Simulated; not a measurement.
# ScCl: response to strain, part 2 of 2

Aim: deform ScCl (zz strain of -1 %) and compute stress, forces and field gradients with LAPW, PAW and all-electron datasets made for the crystal.

DFT PBEsol; a database cell (COD). «Crystal datasets» are all-electron PAW datasets made for this crystal. The steps go on from the part before.

## 5. Datasets made for this crystal

File input.yaml:

```yaml
crystal:
  lattice:
    - [1.7365008168, 1.002569214, 8.8142967]
    - [-1.7365008168, 1.002569214, 8.8142967]
    - [0.0, -2.0051384281, 8.8142967]
  atoms:
    - { symbol: Sc, position: [0.2137, 0.2137, 0.2137] }
    - { symbol: Sc, position: [0.7863, 0.7863, 0.7863] }
    - { symbol: Cl, position: [0.3914, 0.3914, 0.3914] }
    - { symbol: Cl, position: [0.6086, 0.6086, 0.6086] }
kpoints:
  mp_grid: { grid: [10, 10, 10] }
scf:
  occupations: { method: fermi_dirac, width: 0.02 }
hamiltonian:
  xc: pbesol
  pseudopotentials: { kind: all_electron, datasets: crystal }
output:
  forces: true
  stress: true
  eigenvalues: true
  efg: { contact_densities: true }
```

Command:

```bash
> dft run input.yaml --threads 1 --pin off --max-ram 4096MiB --backend cpu --events-out ev --progress --plain --runs-dir out
```

The program printed:

```text
basis.fft_grid_basis auto: the FFT boxes are laid along the combinations [[1, 0, -1], [0, 1, -1], [0, 0, 1]] of the cell's own vectors, 3.473, 3.473 and 9.039 Å long. The dense box has 18×18×48 points. Along the cell's own vectors, as sized, it would have 48×48×48, 7.11 times as many. Of the 12 symmetry operations that the crystal satisfies within crystal.symmetry.tolerance (time reversal apart; of a slab, those that keep its plane) the dense box along the cell's own vectors carries 12, and the one as laid loses 8 of those. basis.fft_grid_basis: typed keeps the cell's own vectors: state it where this run's energies or levels are differenced outside the engine with another run's, or held beside a run that keeps those vectors.
hamiltonian.pseudopotentials.datasets: crystal makes datasets for this crystal and solves the spheres of its atoms anew in each pass: cutoff 240.0 eV, the density's 960.0 eV; for an error of 0.50 meV an atom under PBE, 2.0 meV for the cell; an energy difference from a run of another recipe may be off by several times the error for the cell, under r2SCAN by more, where some 0.1 meV an atom stays at smaller errors; Cl in spheres of 1.244 Å, 7 of its electrons in bands; Sc in spheres of 1.334 Å, 11 of its electrons in bands
band count auto-derived: 29 (N_el = 36.0; filled up to band 18; 22 by the electrons, moments and atoms)
Engine: dft
Pseudopotentials: kind: all_electron
Pseudopotential: Sc, paw, valence charge 11, recommended cutoff 240 eV (normal), Koelling and Harmon's equation, gaussian nucleus
Pseudopotential: Cl, paw, valence charge 7, recommended cutoff 240 eV (normal), Koelling and Harmon's equation, gaussian nucleus
Functional definition: PBEsol
  exchange = pbesol_x
  correlation = pbesol_c
Crystal: 4 atoms, lattice volume = 92.072 Å³
Basis set: ecut = 240 eV, 791 PW (Γ), FFT grids on a1−a3, a2−a3, a3, exchange–correlation on 36×36×96 points (8 copies of the dense FFT grid, shifted against one another)
Bands: 29, of which v1, the nominal top of the filled ones, is band 18 counted from 1 (17 counted from 0)
Symmetry: 12 space group operations
Space group: R-3m (ITA 166), of the structure as read, at distance tolerance 4.5e-5 Å
k-points: 116 of 1000
Non-local potential: Sc, projectors of the file, l = 0: 3, l = 1: 2, l = 2: 2
Non-local potential: Cl, projectors of the file, l = 0: 1, l = 1: 1, l = 2: 2
PAW form: soft (Blöchl's): semilocal exchange-correlation on the pseudo side does not see the compensation charge
PAW one-centre angular grid: Sc, 590 points (default); XC on its mesh's 1947 points in the sphere
PAW one-centre angular grid: Cl, 110 points (default); XC on its mesh's 1947 points in the sphere
Initial density: superposition of atomic densities (neutral atoms: chi_scale 0, normalization atom)
Initial wavefunctions: pseudopotential atomic-orbital guess
Functional: x = pbesol(κ = 0.804, μ = 0.12345679012345678), c = pbesol(β = 0.046)
iter 1 solved again at ethr=7.54e-3 eV; its pass at ethr=1.00e-1 eV (dr2=2.71e0 eV) is discarded
SCF iter   1: F=—  HF=-66627.252482 eV  |F-HF|=—  |Δ(HF+E_count)|=         —  Δρ=2.93e-2  dr2=2.65e0  ethr=7.54e-3  ⟨swp⟩=2.6  Hψ=17695  notcnv=0
preconditioner: auto → LDOS  [metal: Δε(μ)=0.005 eV  Ē_g=9.375 eV  σ=0.020 eV  W_gap=0.06  n_scr=24 (ndim 8)  ℏωp=17.3 eV  f_vac=0.017  D(μ)=8.14/eV (n_scr^D=100)  β→1.0]
SCF iter   2: F=—  HF=-66626.845708 eV  |F-HF|=—  |Δ(HF+E_count)|=   4.07e-1  Δρ=2.33e-2  dr2=5.68e-1  ethr=7.37e-3  ⟨swp⟩=4.1  Hψ=9242  notcnv=0  defer=10
SCF iter   3: F=—  HF=-66626.705422 eV  |F-HF|=—  |Δ(HF+E_count)|=   1.40e-1  Δρ=7.58e-3  dr2=1.99e-1  ethr=1.58e-3  ⟨swp⟩=3.8  Hψ=9106  notcnv=0  defer=4
SCF iter   4: F=—  HF=-66626.679213 eV  |F-HF|=—  |Δ(HF+E_count)|=   2.62e-2  Δρ=3.25e-3  dr2=6.18e-2  ethr=5.53e-4  ⟨swp⟩=3.2  Hψ=8572  notcnv=0  defer=7
SCF iter   5: F=—  HF=-66626.673050 eV  |F-HF|=—  |Δ(HF+E_count)|=   6.16e-3  Δρ=1.96e-3  dr2=7.95e-3  ethr=1.72e-4  ⟨swp⟩=4.2  Hψ=8242  notcnv=0  defer=12
SCF iter   6: F=—  HF=-66626.671680 eV  |F-HF|=—  |Δ(HF+E_count)|=   1.37e-3  Δρ=6.36e-4  dr2=8.53e-4  ethr=2.21e-5  ⟨swp⟩=3.7  Hψ=8179  notcnv=0  defer=12
SCF iter   7: F=—  HF=-66626.671734 eV  |F-HF|=—  |Δ(HF+E_count)|=   5.41e-5  Δρ=5.34e-4  dr2=3.28e-4  ethr=2.37e-6  ⟨swp⟩=3.0  Hψ=7525  notcnv=0  defer=5
iter 8 solved again at ethr=2.67e-8 eV; its pass at ethr=9.11e-7 eV (dr2=9.61e-6 eV) is discarded
SCF iter   8: F=—  HF=-66626.671637 eV  |F-HF|=—  |Δ(HF+E_count)|=   9.73e-5  Δρ=1.11e-4  dr2=8.76e-6  ethr=2.67e-8  ⟨swp⟩=3.1  Hψ=12958  notcnv=0
eigensolver tolerance schedule: the retry pair's looser diagonalisation over-reported the residual by 0.10 of it (diagonalisation noise at 0.10 of the residual, at the tolerance the schedule requests for it); recorded, not acted on — ethr = c·dr2/N_el stays at c = 1.0e-1
SCF iter   9: F=—  HF=-66626.671640 eV  |F-HF|=—  |Δ(HF+E_count)|=   3.66e-6  Δρ=2.05e-5  dr2=4.47e-7  ethr=2.43e-8  ⟨swp⟩=3.0  Hψ=6230  notcnv=0
SCF iter  10: F=—  HF=-66626.671641 eV  |F-HF|=—  |Δ(HF+E_count)|=   1.93e-8  Δρ=8.40e-6  dr2=7.16e-8  ethr=1.24e-9  ⟨swp⟩=3.5  Hψ=6875  notcnv=0
SCF iter  11: F=—  HF=-66626.671652 eV  |F-HF|=—  |Δ(HF+E_count)|=   1.19e-5  Δρ=1.27e-5  dr2=3.17e-8  ethr=1.99e-10  ⟨swp⟩=4.0  Hψ=8513  notcnv=0
SCF iter  12: F=-66626.671652 eV  HF=-66626.671652 eV  |F-HF|=5.01e-8  |Δ(HF+E_count)|=   8.00e-8  Δρ=8.63e-6  dr2=5.12e-8  ethr=8.82e-11  ⟨swp⟩=3.1  Hψ=7176  notcnv=0
SCF 1 converged in 12 iterations: F = -66626.671646 eV  dr2 = 5.12e-8
  Residual-converged pass: ⟨swp⟩=3.3  Hψ=6514  notcnv=0  max |occ|·‖R‖ = 6.5e-6 eV (tolerance 6.7e-6 eV)  dr2=5.14e-8  dr2_onsite=4.75e-8  max |Δocc| = 1.4e-10
SCF converged after 12 iterations
Free energy (F): -66626.671646 eV
Harris-Foulkes:  -66626.671646 eV  (|F-HF|=5.01e-8)
Internal energy: -66626.654455 eV  (E = F + TS)
E sigma→0 (E₀):  -66626.663051 eV
Entropy (-TS):   -0.017191 eV (-4.298 meV/atom)
Past the cutoff: the bands carry plane waves up to 1.75 times it, of which those up to 1.5 times it add -0.000332 eV an atom, each by itself; the spheres take 0.000193 eV an atom off the energy for waves past 1.75 times it
By the cutoff:   a pressure is off by up to 0.006 GPa (1.2 times the spheres' own share and the shells' term, over an atom's volume, and 0.004 GPa: a bound that held against runs at twice the plane waves)
Past the cutoffs: a stress includes 0.0013 GPa for waves and charges beyond them, in addition to the slope of what the spheres take
In the spheres:  the bands' charges fall short by 2.9e-6 e at most (sound up to 1e-3)
Fermi energy:    7.952815 eV
--- Per-component energies (eV) ---
  The terms above E_closure are by the made datasets' own strengths, without shells solved beside the bands.
--- Forces (eV/Å), atoms counted from 1 ---
  atom   1  Sc     0.00000000    -0.00000000     0.44888183
  atom   2  Sc     0.00000000     0.00000000    -0.44888183
  atom   3  Cl     0.00000000    -0.00000000     0.33510984
  atom   4  Cl     0.00000000     0.00000000    -0.33510984
  max |Σ_I F_I| component: 5.55e-17 eV/Å
--- Stress (GPa, compression-positive) ---
       -1.242768       0.000000       0.000000
        0.000000      -1.242768      -0.000000
        0.000000      -0.000000      -0.692192
  P = ⅓ Tr σ = -1.0592 GPa (-10.592 kbar)
--- PAW observables at the nuclei: V_zz in 10²¹ V/m², potentials from the cell's mean, atoms counted from 1 ---
  atom   1  Sc V_zz =    -1.855980   η = 0.0000   by run symmetry: allowed
            electrostatic potential = -2364.978785 V   contact ρ = 48472.497951 e/Å³
  atom   2  Sc V_zz =    -1.855980   η = 0.0000   by run symmetry: allowed
            electrostatic potential = -2364.978785 V   contact ρ = 48472.497951 e/Å³
  atom   3  Cl V_zz =    +0.916374   η = 0.0000   by run symmetry: allowed
            electrostatic potential = -1773.650235 V   contact ρ = 24042.710095 e/Å³
  atom   4  Cl V_zz =    +0.916374   η = 0.0000   by run symmetry: allowed
            electrostatic potential = -1773.650235 V   contact ρ = 24042.710095 e/Å³
--- Band table (eV; the first three rows and the last of 116) ---
  k-point 0: bands = ["-41.4855", "-41.4481", "-20.3070", "-20.1249", "-20.1249", "-20.1006", "-20.0835", "-20.0835", "-8.9109", "-8.7011", "1.7140", "2.9252", "4.1727", "4.1727", "4.2751", "4.2751", "5.8597", "8.2228", "9.4003", "9.4003", "9.6073", "9.8794", "9.8794", "10.2097", "10.2097", "11.1557"]
  k-point 1: bands = ["-41.4828", "-41.4471", "-20.2997", "-20.1569", "-20.1305", "-20.1023", "-20.0864", "-20.0863", "-8.8609", "-8.6607", "1.8203", "2.9757", "3.8720", "3.9195", "4.1144", "4.2304", "6.0437", "8.1428", "9.1785", "9.4234", "9.6591", "9.9495", "9.9624", "10.2244", "10.3212", "11.0471"]
  k-point 2: bands = ["-41.4756", "-41.4445", "-20.2823", "-20.2125", "-20.1468", "-20.1445", "-20.0937", "-20.0793", "-8.7260", "-8.5533", "2.0966", "3.0284", "3.1881", "3.2734", "3.9723", "4.1076", "6.3521", "7.9921", "8.7312", "9.5432", "9.5765", "10.1186", "10.2027", "10.4416", "10.5759", "11.2097"]
  k-point 115: bands = ["-41.4855", "-41.4481", "-20.3069", "-20.1249", "-20.1249", "-20.1007", "-20.0835", "-20.0835", "-8.8962", "-8.7168", "1.9742", "2.5001", "4.2021", "4.2021", "4.2447", "4.2447", "6.3219", "7.8968", "9.3796", "9.3796", "9.6129", "9.9134", "9.9134", "10.2008", "10.2008", "11.1629"]
```

It took 66 s on 1 thread of Arm Neoverse V1, shared host; peak memory 0.98 GiB.

Read from it: pressure -1.06 GPa; no gap; largest force 0.449 eV/Å; Vzz Sc1 -1.86 (η = 0.00), Cl3 0.92 (η = 0.00) (10²¹ V/m²).

## 6. Side by side

Stress (GPa, compression positive):

```
          method     xx     yy     zz    yz    xz    xy
            LAPW  -1.24  -1.24  -0.69  0.00  0.00  0.00
             PAW  -1.25  -1.25  -0.71  0.00  0.00  0.00
crystal datasets  -1.24  -1.24  -0.69  0.00  0.00  0.00
```

Forces (eV/Å):

```csv
atom,LAPW x,LAPW y,LAPW z,PAW x,PAW y,PAW z,crystal datasets x,crystal datasets y,crystal datasets z
Sc1,0.000,0.000,0.449,0.000,0.000,0.450,0.000,0.000,0.449
Sc2,0.000,0.000,-0.449,0.000,0.000,-0.450,0.000,0.000,-0.449
Cl3,0.000,0.000,0.335,0.000,0.000,0.337,0.000,0.000,0.335
Cl4,0.000,0.000,-0.335,0.000,0.000,-0.337,0.000,0.000,-0.335
```

| method | pressure (GPa) | largest force (eV/Å) | Vzz Sc1 (10²¹ V/m²) | Vzz Cl3 (10²¹ V/m²) | SCF cycles, by the record's count |
| --- | --- | --- | --- | --- | --- |
| LAPW | -1.06 | 0.449 | – | – | 13 |
| PAW | -1.07 | 0.450 | -1.80 | 0.92 | 7 |
| crystal datasets | -1.06 | 0.449 | -1.86 | 0.92 | 12 |

## 7. Summary of results

What follows sums up all 2 parts.

```
                                 quantity                                              value
                                 pressure  LAPW -1.06, PAW -1.07, crystal datasets -1.06 GPa
largest shear or deviatoric stress (LAPW)                                           0.37 GPa
```

**Reading.** The largest part of the stress beyond the pressure is 0.37 GPa in size, in the zz component; the atoms are carried along and not relaxed. No run of the undeformed cell stands beside it, so pressure and stress hold what the given cell had before the change, as far as its symmetry allows. PAW: stress within 0.02 GPa of LAPW, forces within 2 meV/Å. Crystal datasets: stress within 0.01 GPa of LAPW, forces within 1 meV/Å.
